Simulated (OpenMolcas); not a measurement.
**Cm⁶⁺ among point charges: CASSCF levels and susceptibility**

How does a field of 2 point charges split the states of Cm⁶⁺, and what χT follows?

The numbers are computed with OpenMolcas 26.06 (state-averaged CASSCF, spin-orbit coupling by RASSI with atomic mean-field integrals), except any that are marked as measured or tabulated.

## Step 1: The atom as given

- Species: Cm⁶⁺ (curium, Z = 96, 90 electrons)
- Basis: ANO-RCC-VDZP [8s7p5d3f1g], 84 functions
- Scalar Hamiltonian: DKH2, point nucleus
- Inactive shells: 1s 2s 2p 3s 3p 3d 4s 4p 4d 4f 5s 5p 5d 6s 6p
- Active space: 4 electrons in 7 orbitals (5f)
- Some configurations of this space: 5f⁴
- Orbitals: optimised for the highest spin of each parity, averaged over all roots

The outer shells:

5f4
```
5f [↑ ][↑ ][↑ ][↑ ][  ][  ][  ]
```

The ion sits among 2 point charges of -1.5 e arranged as a linear pair (D∞h), 2.65 Å from the ion.

The work runs as a chain of OpenMolcas steps in one folder; each step below is one input file. Labels, J, g values, rates, χT and fits are worked out afterwards by a script from the matrices that RASSI stores. The input lists half of the charges; inversion (Group=XYZ) makes the rest.

## Step 2: GATEWAY and SEWARD: basis and integrals

a.inp

```
&GATEWAY
Coord
1

Cm 0.0 0.0 0.0
Basis=ANO-RCC-VDZP
Group=XYZ
NoMove
AngMom=0.0 0.0 0.0
AMFI
XField
1 Angstrom 0
0.000000 0.000000 2.650000 -1.500000
&SEWARD
```

The run is started by

```sh
$ OMP_NUM_THREADS=1 MOLCAS_MEM=2252 MOLCAS_PROJECT=a pymolcas a.inp > a.log
```

What it wrote:

```text
Basis set label: CM.ANO-RCC...8S7P5D3F1G.

      Electronic valence basis set:
      ------------------
      Associated Effective Charge  96.000000 au
      Associated Actual Charge     96.000000 au
      Nuclear Model: Point charge

      Shell  nPrim  nBasis  Cartesian Spherical Contaminant
         s      26       8        X
         p      23       7        X
         d      17       5                 X
         f      13       3                 X
         g       5       1                 X
                  Relativistic Douglas-Kroll-Hess integrals:
                    - DKH order of Hamiltonian: 2
                    - DKH order of Properties : 0
                  Atomic mean-field integrals
```

## Step 3: CASSCF: quintets of even parity, 35 roots

a.inp

```
&RASSCF
FileOrb=start.orb
Symmetry=1
Spin=5
nActEl=4 0 0
Inactive=21 22
Ras2=0 7
CIRoot=35 35 1
SDav=35
CIMx=300
Iter=120 100
PrWF=0.3
OrbListing=Nothing
MaxOrb=0
>>> COPY $Project.JobIph JOB001
```

The run is started by

```sh
$ OMP_NUM_THREADS=1 MOLCAS_MEM=2252 MOLCAS_PROJECT=a pymolcas a.inp > a.log
```

start.orb holds the contracted functions of the basis, ordered by shell, or the orbitals of the step before.

What it wrote (excerpt; [...] marks lines left out):

```text
[...]
      Number of active orbitals                  7
[...]
      Spin quantum number                      2.0
[...]
      Active orbitals                            0   7
[...]
      Number of CSFs                            35
      Number of root(s) required                35
[...]
      Convergence after  9 iterations
[...]
      Natural orbitals and occupation numbers for root  1
      sym 2:   0.752147   0.198200   0.833832   0.314921   0.752147   0.833832   0.314921
      Natural orbitals and occupation numbers for root  2
      sym 2:   0.797371   0.202629   0.414349   0.965531   0.624385   0.585651   0.410085
      Natural orbitals and occupation numbers for root  3
      sym 2:   0.624385   0.585651   0.965531   0.202629   0.797371   0.414349   0.410085
::    RASSCF root number  1 Total energy: -31187.57257858
::    RASSCF root number  2 Total energy: -31187.57247002
::    RASSCF root number  3 Total energy: -31187.57247002
[...]
::    RASSCF root number 27 Total energy: -31187.47435390
::    RASSCF root number 28 Total energy: -31187.47435390
::    RASSCF root number 29 Total energy: -31187.47395729
::    RASSCF root number 30 Total energy: -31187.47395729
```

## Step 4: CASSCF: triplets of even parity, 162 roots

a.inp

```
&RASSCF
FileOrb=start.orb
Symmetry=1
Spin=3
nActEl=4 0 0
Inactive=21 22
Ras2=0 7
CIRoot=162 162 1
SDav=210
CIMx=300
Iter=120 100
PrWF=0.3
OrbListing=Nothing
MaxOrb=0
CIOnly
>>> COPY $Project.JobIph JOB002
```

What it wrote (excerpt; [...] marks lines left out):

```text
[...]
      Number of active orbitals                  7
[...]
      Spin quantum number                      1.0
[...]
      Active orbitals                            0   7
[...]
      Number of CSFs                           210
      Number of root(s) required               162
[...]
      Natural orbitals and occupation numbers for root  1
      sym 2:   0.619756   0.614798   0.492673   0.614798   0.492673   0.582652   0.582652
      Natural orbitals and occupation numbers for root  2
      sym 2:   0.619756   0.614798   0.492673   0.614798   0.492673   0.582652   0.582652
      Natural orbitals and occupation numbers for root  3
      sym 2:   0.621557   0.447356   0.620525   0.534240   0.621557   0.620525   0.534240
::    RASSCF root number  1 Total energy: -31187.49542629
::    RASSCF root number  2 Total energy: -31187.49542629
::    RASSCF root number  3 Total energy: -31187.49473554
[...]
::    RASSCF root number 27 Total energy: -31187.46876560
::    RASSCF root number 28 Total energy: -31187.46849676
::    RASSCF root number 29 Total energy: -31187.46849676
::    RASSCF root number 30 Total energy: -31187.46830477
```

CIOnly: the orbitals of an earlier block are kept, and only the CI is solved.

## Step 5: Reference wave functions, singlets of even parity, 162 roots

a.inp

```
&RASSCF
FileOrb=start.orb
Symmetry=1
Spin=1
nActEl=4 0 0
Inactive=21 22
Ras2=0 7
CIRoot=162 162 1
SDav=196
CIMx=300
Iter=120 100
PrWF=0.3
OrbListing=Nothing
MaxOrb=0
CIOnly
>>> COPY $Project.JobIph JOB003
```

The run is started by

```sh
$ OMP_NUM_THREADS=1 MOLCAS_MEM=2252 MOLCAS_PROJECT=a pymolcas a.inp > a.log
```

What it wrote (excerpt; [...] marks lines left out):

```text
[...]
      Number of active orbitals                  7
[...]
      Spin quantum number                      0.0
[...]
      Active orbitals                            0   7
[...]
      Number of CSFs                           196
      Number of root(s) required               162
[...]
      Natural orbitals and occupation numbers for root  1
      sym 2:   0.782771   0.144140   0.782771   0.506528   0.638631   0.506528   0.638631
      Natural orbitals and occupation numbers for root  2
      sym 2:   0.782771   0.144140   0.782771   0.506528   0.638631   0.506528   0.638631
      Natural orbitals and occupation numbers for root  3
      sym 2:   0.682171   0.885876   0.183442   0.682171   0.183442   0.691449   0.691449
::    RASSCF root number  1 Total energy: -31187.45241120
::    RASSCF root number  2 Total energy: -31187.45241120
::    RASSCF root number  3 Total energy: -31187.45019972
[...]
::    RASSCF root number 27 Total energy: -31187.42406856
::    RASSCF root number 28 Total energy: -31187.42261675
::    RASSCF root number 29 Total energy: -31187.42261675
::    RASSCF root number 30 Total energy: -31187.41870832
```

CIOnly: the orbitals of an earlier block are kept, and only the CI is solved.

## Step 6: State interaction with spin-orbit coupling

a.inp

```
&RASSI
NrOfJobIphs=3 33 105 31
1 2 3 4 5 6 7 8 9 10 11 12 13 14 15 16 17 18 19 20 21 22 23 24 25 26 27
28 29 30 31 32 33
1 2 3 4 5 6 7 8 9 10 11 12 13 14 15 16 17 18 19 20 21 22 23 24 25 26 27
28 29 30 31 32 33 34 35 36 37 38 39 40 41 42 43 44 45 46 47 48 49 50 51
52 53 54 55 56 57 58 59 60 61 62 63 64 65 66 67 68 69 70 71 72 73 74 75
76 77 78 79 80 81 82 83 84 85 86 87 88 89 90 91 92 93 94 95 96 97 98 99
100 101 102 103 104 105
1 2 3 4 5 6 7 8 9 10 11 12 13 14 15 16 17 18 19 20 21 22 23 24 25 26 27
28 29 30 31
IphNames
JOB001
JOB002
JOB003
EJob
SpinOrbit
DIPRint=1.0
SOCoupling=1000.0
Subsets=2
Property=9
'ANGMOM' 1 'ANGMOM' 2 'ANGMOM' 3 'MLTPL  1' 1 'MLTPL  1' 2 'MLTPL  1' 3
'AMFI' 1 'AMFI' 2 'AMFI' 3
SOProperty=3
'ANGMOM' 1 'ANGMOM' 2 'ANGMOM' 3
```

What it wrote:

```text
SPIN-FREE ENERGIES:
  (Shifted by EMIN (a.u.) =     -31187.5725785788)

 SF State       Relative EMIN(au)   Rel lowest level(eV)    D:o, cm**(-1)      L_eff

     1             0.0000000000        0.0000000000              0.0000         6.0
     2             0.0001085585        0.0029540280             23.8258         6.0
     3             0.0001085585        0.0029540280             23.8258         6.0
     4             0.0004051461        0.0110245876             88.9193         6.0
     5             0.0004051461        0.0110245876             88.9193         6.0
     6             0.0008303172        0.0225940829            182.2336         6.0
     7             0.0008303172        0.0225940829            182.2336         6.0
     8             0.0013921874        0.0378833478            305.5498         6.0
     9             0.0013921874        0.0378833478            305.5498         6.0
    10             0.0023114712        0.0628983364            507.3093         6.0
    11             0.0023114712        0.0628983364            507.3093         6.0
    12             0.0041310607        0.1124118872            906.6630         6.0
    13             0.0041310607        0.1124118872            906.6630         6.0
    14             0.0590853057        1.6077930759          12967.7257         3.0
    15             0.0590853057        1.6077930759          12967.7257         3.0
    16             0.0606690077        1.6508878027          13315.3081         3.0
    17             0.0606690077        1.6508878027          13315.3081         3.0
    18             0.0620256574        1.6878041201          13613.0583         0.0
    19             0.0631497600        1.7183925117          13859.7703         3.0
    20             0.0631497600        1.7183925117          13859.7703         3.0
    21             0.0643667978        1.7515097952          14126.8792         3.0
    34             0.0771522890        2.0994207368          16932.9702         7.0
    35             0.0771522890        2.0994207368          16932.9702         7.0
    36             0.0778430414        2.1182170651          17084.5728         7.0
    37             0.0778430414        2.1182170651          17084.5728         7.0
    38             0.0783757079        2.1327116595          17201.4796         7.0
    39             0.0783757079        2.1327116595          17201.4796         7.0
    40             0.0788157078        2.1446846680          17298.0484         7.0
    41             0.0788157078        2.1446846680          17298.0484         7.0
    42             0.0791570680        2.1539735512          17372.9683         7.0
    43             0.0791570680        2.1539735512          17372.9683         7.0
    44             0.0793892289        2.1602909714          17423.9217         7.0
    45             0.0793892289        2.1602909714          17423.9217         7.0
    46             0.0795177751        2.1637888928          17452.1344         7.0
    47             0.0795177751        2.1637888928          17452.1344         7.0
    48             0.0795580035        2.1648835613          17460.9635         7.0
    22             0.0961997235        2.6177278329          21113.3989         4.0
    23             0.0961997235        2.6177278329          21113.3989         4.0
    24             0.0966357473        2.6295926462          21209.0950         4.0
    25             0.0971381933        2.6432648969          21319.3692         4.0
Eigenvalues of complex Hamiltonian:
   -----------------------------------
  (Shifted by EMIN (a.u.) =     -31187.5725785788)

 SO State       Relative EMIN(au)   Rel lowest level(eV)    D:o, cm**(-1)     J-value

     1            -0.0875684234        0.0000000000              0.0000         4.0
     2            -0.0873367837        0.0063032388             50.8390         3.9
     3            -0.0873367837        0.0063032387             50.8390         3.9
     4            -0.0866634881        0.0246245460            198.6104         3.5
     5            -0.0866634881        0.0246245460            198.6104         3.5
     6            -0.0854356957        0.0580344777            468.0796         2.9
     7            -0.0854356957        0.0580344777            468.0796         2.9
     8            -0.0830753644        0.1222623636            986.1125         1.6
     9            -0.0830753644        0.1222623636            986.1125         1.6
    10            -0.0535754275        0.9249965406           7460.6002         5.0
    11            -0.0534781169        0.9276444983           7481.9575         4.9
    12            -0.0534781169        0.9276444980           7481.9575         4.9
    13            -0.0531626340        0.9362292254           7551.1980         4.6
    14            -0.0531626340        0.9362292254           7551.1980         4.6
    15            -0.0525487151        0.9529348089           7685.9376         4.1
    16            -0.0525487151        0.9529348089           7685.9376         4.1
    17            -0.0515673074        0.9796402724           7901.3317         3.3
    18            -0.0515673074        0.9796402725           7901.3317         3.3
    19            -0.0502516726        1.0154405213           8190.0801         1.8
    20            -0.0502516726        1.0154405213           8190.0801         1.8
    21            -0.0237563932        1.7364138012          14005.1218         6.0
    22            -0.0237053484        1.7378028003          14016.3248         5.9
    23            -0.0237053484        1.7378028005          14016.3248         5.9
    24            -0.0235351307        1.7424346619          14053.6833         5.7
    25            -0.0235351307        1.7424346619          14053.6833         5.7
    26            -0.0232118111        1.7512326361          14124.6438         5.3
    27            -0.0232118111        1.7512326361          14124.6438         5.3
    28            -0.0227098826        1.7648908047          14234.8043         4.6
    29            -0.0227098826        1.7648908049          14234.8043         4.6
    30            -0.0220386599        1.7831557059          14382.1207         3.7
    31            -0.0220386599        1.7831557058          14382.1207         3.7
    32            -0.0212619413        1.8042912953          14552.5907         2.0
    33            -0.0212619413        1.8042912953          14552.5907         2.0
    34            -0.0099635573        2.1117359873          17032.2994         1.1
    35            -0.0099635573        2.1117359873          17032.2994         1.1
    36            -0.0019228654        2.3305343593          18797.0273         2.2
    37            -0.0019228655        2.3305343581          18797.0273         2.2
    38            -0.0011913833        2.3504390021          18957.5690         7.0
    39            -0.0011673362        2.3510933563          18962.8468         6.9
    40            -0.0011673362        2.3510933565          18962.8468         6.9
    41            -0.0011208125        2.3523593302          18973.0575         6.7
Weights of the five most important spin-orbit-free states for each spin-orbit state.

 SO State  Total energy (au)           Spin-free states, spin, and weights
 -------------------------------------------------------------------------------------------------------
    1        -0.087568       1 2.0  0.2578    2 2.0  0.1970    3 2.0  0.1970   49 1.0  0.0778    4 2.0  0.0751
    2        -0.087337       3 2.0  0.2033    1 2.0  0.1370    4 2.0  0.1258    5 2.0  0.1258    2 2.0  0.0770
    3        -0.087337       2 2.0  0.2033    1 2.0  0.1370    5 2.0  0.1258    4 2.0  0.1258    3 2.0  0.0770
    4        -0.086663       6 2.0  0.1430    7 2.0  0.1430    9 2.0  0.1119    8 2.0  0.1119    4 2.0  0.1043
    5        -0.086663       7 2.0  0.1430    6 2.0  0.1430    8 2.0  0.1119    9 2.0  0.1119    5 2.0  0.1043
    6        -0.085436      10 2.0  0.1774   11 2.0  0.1774    9 2.0  0.1397    8 2.0  0.1397    7 2.0  0.1033
    7        -0.085436      11 2.0  0.1774   10 2.0  0.1774    8 2.0  0.1397    9 2.0  0.1397    6 2.0  0.1033
    8        -0.083075      12 2.0  0.2698   13 2.0  0.2698   10 2.0  0.1022   11 2.0  0.1022   63 1.0  0.0631
    9        -0.083075      13 2.0  0.2698   12 2.0  0.2698   11 2.0  0.1022   10 2.0  0.1022   63 1.0  0.0631
   10        -0.053575       5 2.0  0.2736    4 2.0  0.2736    3 2.0  0.1779    2 2.0  0.1779   50 1.0  0.0440
   11        -0.053478       1 2.0  0.2457    6 2.0  0.1635    7 2.0  0.1635    2 2.0  0.1270    3 2.0  0.1135
   12        -0.053478       1 2.0  0.2457    7 2.0  0.1635    6 2.0  0.1635    3 2.0  0.1270    2 2.0  0.1135
```

These steps: 67 s of run time, 1 thread of Arm Neoverse V1, shared host.

States without spin-orbit coupling:

```tsv
state	degeneracy	E (cm-1)	free-ion L (%)
5Sigma	1	0	I (100)
5Pi	2	24	I (100)
5Delta	2	89	I (100)
5Phi	2	182	I (100)
5Gamma	2	306	I (100)
5H	2	507	I (100)
5I	2	907	I (100)
5Phi	2	12968	F (97)
5Delta	2	13315	F (98)
5Sigma	1	13613	S (100)
5Pi	2	13860	F (99)
5Sigma	1	14127	F (100)
3K	2	16933	K (100)
3I	2	17085	K (99)
3H	2	17201	K (99)
3Gamma	2	17298	K (99)
3Phi	2	17373	K (99)
3Delta	2	17424	K (99)
3Pi	2	17452	K (99)
3Sigma	1	17461	K (99)
5Gamma	2	21113	G (100)
5Sigma	1	21209	G (99)
5Pi	2	21319	G (98)
3Sigma	1	21412	H (99)
```

With spin-orbit coupling:

| E (cm-1) | Degeneracy | 2S+1 | J | abs mJ (%) | g |
| --- | --- | --- | --- | --- | --- |
| 0.0 | 1 | 5 | 4.00 | 0 (100) |  |
| 50.8 | 2 | 5 | 4.00 | 1 (100) | 0.00 0.00 1.32 |
| 198.6 | 2 | 5 | 4.00 | 2 (100) | 0.00 0.00 2.63 |
| 468.1 | 2 | 5 | 4.00 | 3 (100) | 0.00 0.00 3.93 |
| 986.1 | 2 | 5 | 4.00 | 4 (100) | 0.00 0.00 5.22 |
| 7461 | 1 | 5 | 5.00 | 0 (100) |  |
| 7482 | 2 | 5 | 5.00 | 1 (100) | 0.00 0.00 1.84 |
| 7551 | 2 | 5 | 5.00 | 2 (100) | 0.00 0.00 3.68 |
| 7686 | 2 | 5 | 5.00 | 3 (100) | 0.00 0.00 5.52 |
| 7901 | 2 | 5 | 5.00 | 4 (100) | 0.00 0.00 7.34 |
| 8190 | 2 | 5 | 5.00 | 5 (100) | 0.00 0.00 9.23 |
| 14005 | 1 | 5 | 5.99 | 0 (100) |  |
| 14016 | 2 | 5 | 5.99 | 1 (100) | 0.00 0.00 2.12 |
| 14054 | 2 | 5 | 5.99 | 2 (100) | 0.00 0.00 4.25 |
| 14125 | 2 | 5 | 5.99 | 3 (100) | 0.00 0.00 6.37 |
| 14235 | 2 | 5 | 6.00 | 4 (100) | 0.00 0.00 8.50 |
| 14382 | 2 | 5 | 6.00 | 5 (100) | 0.00 0.00 10.63 |
| 14553 | 2 | 5 | 6.00 | 6 (100) | 0.00 0.00 12.79 |
| 17032 | 2 | 5 | 2.04 | 2 (100) | 0.00 0.00 3.54 |
| 18797 | 2 | 5 | 2.41 | 1 (100) | 0.00 0.00 1.23 |
| 18958 | 1 | 5 | 6.99 | 0 (100) |  |
| 18963 | 2 | 5 | 6.96 | 1 (100) | 0.00 0.00 2.25 |
| 18973 | 2 | 5 | 6.99 | 2 (100) | 0.00 0.00 4.53 |
| 18994 | 2 | 5 | 6.99 | 3 (100) | 0.00 0.00 6.78 |

The table of states holds 24 of 93 computed; the rest, higher up, is left out. Principal g values are given for doublets only; a zero marks a field direction without first-order Zeeman splitting.

Powder χT (cm³ K/mol): 0.06 at 2 K, 0.14 at 5 K, 0.28 at 10 K, 0.53 at 20 K, 0.83 at 50 K, 0.93 at 100 K, 0.97 at 150 K, 1.00 at 200 K, 1.01 at 250 K, 1.02 at 300 K.

Stevens parameters of the J = 4 multiplet, 986 cm⁻¹ wide (cm⁻¹): B20 = 2.052e+01, B40 = 3.744e-02, B60 = 3.266e-04.

Orbitals of the lowest block (energies include the constant potential of the surroundings):

```tsv
shell	space	energy (hartree)	mean occupation	⟨r²⟩ (bohr²)
1s	inactive	-4728.3527	2.000	0.000203
2s	inactive	-909.0629	2.000	0.00336
2p	inactive	-752.4885	6.000	0.00305
3s	inactive	-237.9988	2.000	0.0219
3p	inactive	-194.2111	6.000	0.0237
3d	inactive	-155.1702	10.000	0.0201
4s	inactive	-65.8112	2.000	0.101
4p	inactive	-51.2324	6.000	0.117
4d	inactive	-36.2610	10.000	0.128
4f	inactive	-21.1108	14.000	0.124
5s	inactive	-17.3992	2.000	0.425
5p	inactive	-12.6458	6.000	0.531
5d	inactive	-7.3665	10.000	0.721
5f	RAS2		4.000	1.30
6s	inactive	-4.4942	2.000	1.99
6p	inactive	-3.0903	6.000	2.57
```

## Step 7: Outcome

```
                                            quantity                               value
                                              method                              CASSCF
                              spin-free ground state  5Sigma, 1-fold in its orbital part
first state of the same spin within the active space                    5Pi at 23.8 cm⁻¹
                                        lowest level                              1-fold
                                          next level                           50.8 cm⁻¹
                                         χT at 300 K                      1.02 cm³ K/mol
                           effective moment at 300 K                             2.86 μB
```

The spin-free ground state (5Sigma) comes to 100 % from free-ion I terms and keeps the highest spin of the shell. The triplets, singlets rest on orbitals optimised for another spin in at least one step, which raises them against the optimised states. Not all states of the active space went into the spin-orbit step. High states of lower spin are left out of the spin-orbit mixing, so the order of close 5f levels may be wrong. This is an electrostatic model: the charges have no orbitals.
